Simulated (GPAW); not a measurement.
Ga3Se:

```
CELL_PARAMETERS angstrom
4.43246 0.00000 0.00000
0.00000 4.43246 0.00000
0.00000 0.00000 4.43246
ATOMIC_POSITIONS crystal
Se 0.00000 0.00000 0.00000
Ga 0.50000 0.50000 0.00000
Ga 0.50000 0.00000 0.50000
Ga 0.00000 0.50000 0.50000
```

The cell comes from a database or a generator and needn't be the stable form of this composition.

| Item | Value |
| --- | --- |
| Program | GPAW 26.7.0 |
| Task | relaxation of cell and atoms |
| Functional | PBEsol |
| Potentials or basis | PAW data sets generated in the run's folder for this functional |
| Cutoff | 600 eV |
| Basis | pw |
| k mesh | 6 × 6 × 6 |
| Occupations | fermi-dirac, width 0.05 eV |
| Spin | no spin polarisation |

At the start: pressure -3.9 GPa; volume 21.77 Å³/atom.

Question: How do energy, volume and symmetry change on relaxing?

Answer: Over 4 steps the energy falls by 25.1 meV/atom and the volume is 19.91 Å³/atom (-8.6 %); space group Pm-3m (No. 221, to 0.05 Å).

Step by step:
| step | energy change (eV) | largest force (eV/Å) | pressure (GPa) | volume (Å³) |
| --- | --- | --- | --- | --- |
| 1 | 0.0000 | 0.0000 | -3.87 | 87.08 |
| 2 | -0.0116 | 0.0000 | -3.68 | 86.59 |
| 3 | -0.0973 | 0.0000 | 0.78 | 78.35 |
| 4 | -0.1004 | 0.0000 | -0.10 | 79.62 |

Final structure:
```yaml
crystal:
  lattice:
    - [4.30204, 0.00000, 0.00000]
    - [0.00000, 4.30204, 0.00000]
    - [0.00000, 0.00000, 4.30204]
  atoms:
    - { symbol: Se, position: [0.00000, 0.00000, 0.00000] }
    - { symbol: Ga, position: [0.50000, 0.50000, 0.00000] }
    - { symbol: Ga, position: [0.50000, 0.00000, 0.50000] }
    - { symbol: Ga, position: [0.00000, 0.50000, 0.50000] }
```

Caveat: the real-space grid changes only in steps as the cell moves.

Timing: the PBEsol cell relaxation behind this (4 atoms in its input) took 72 s (wall time) on one thread of Arm Neoverse V1. The host was shared, so the time is rough.
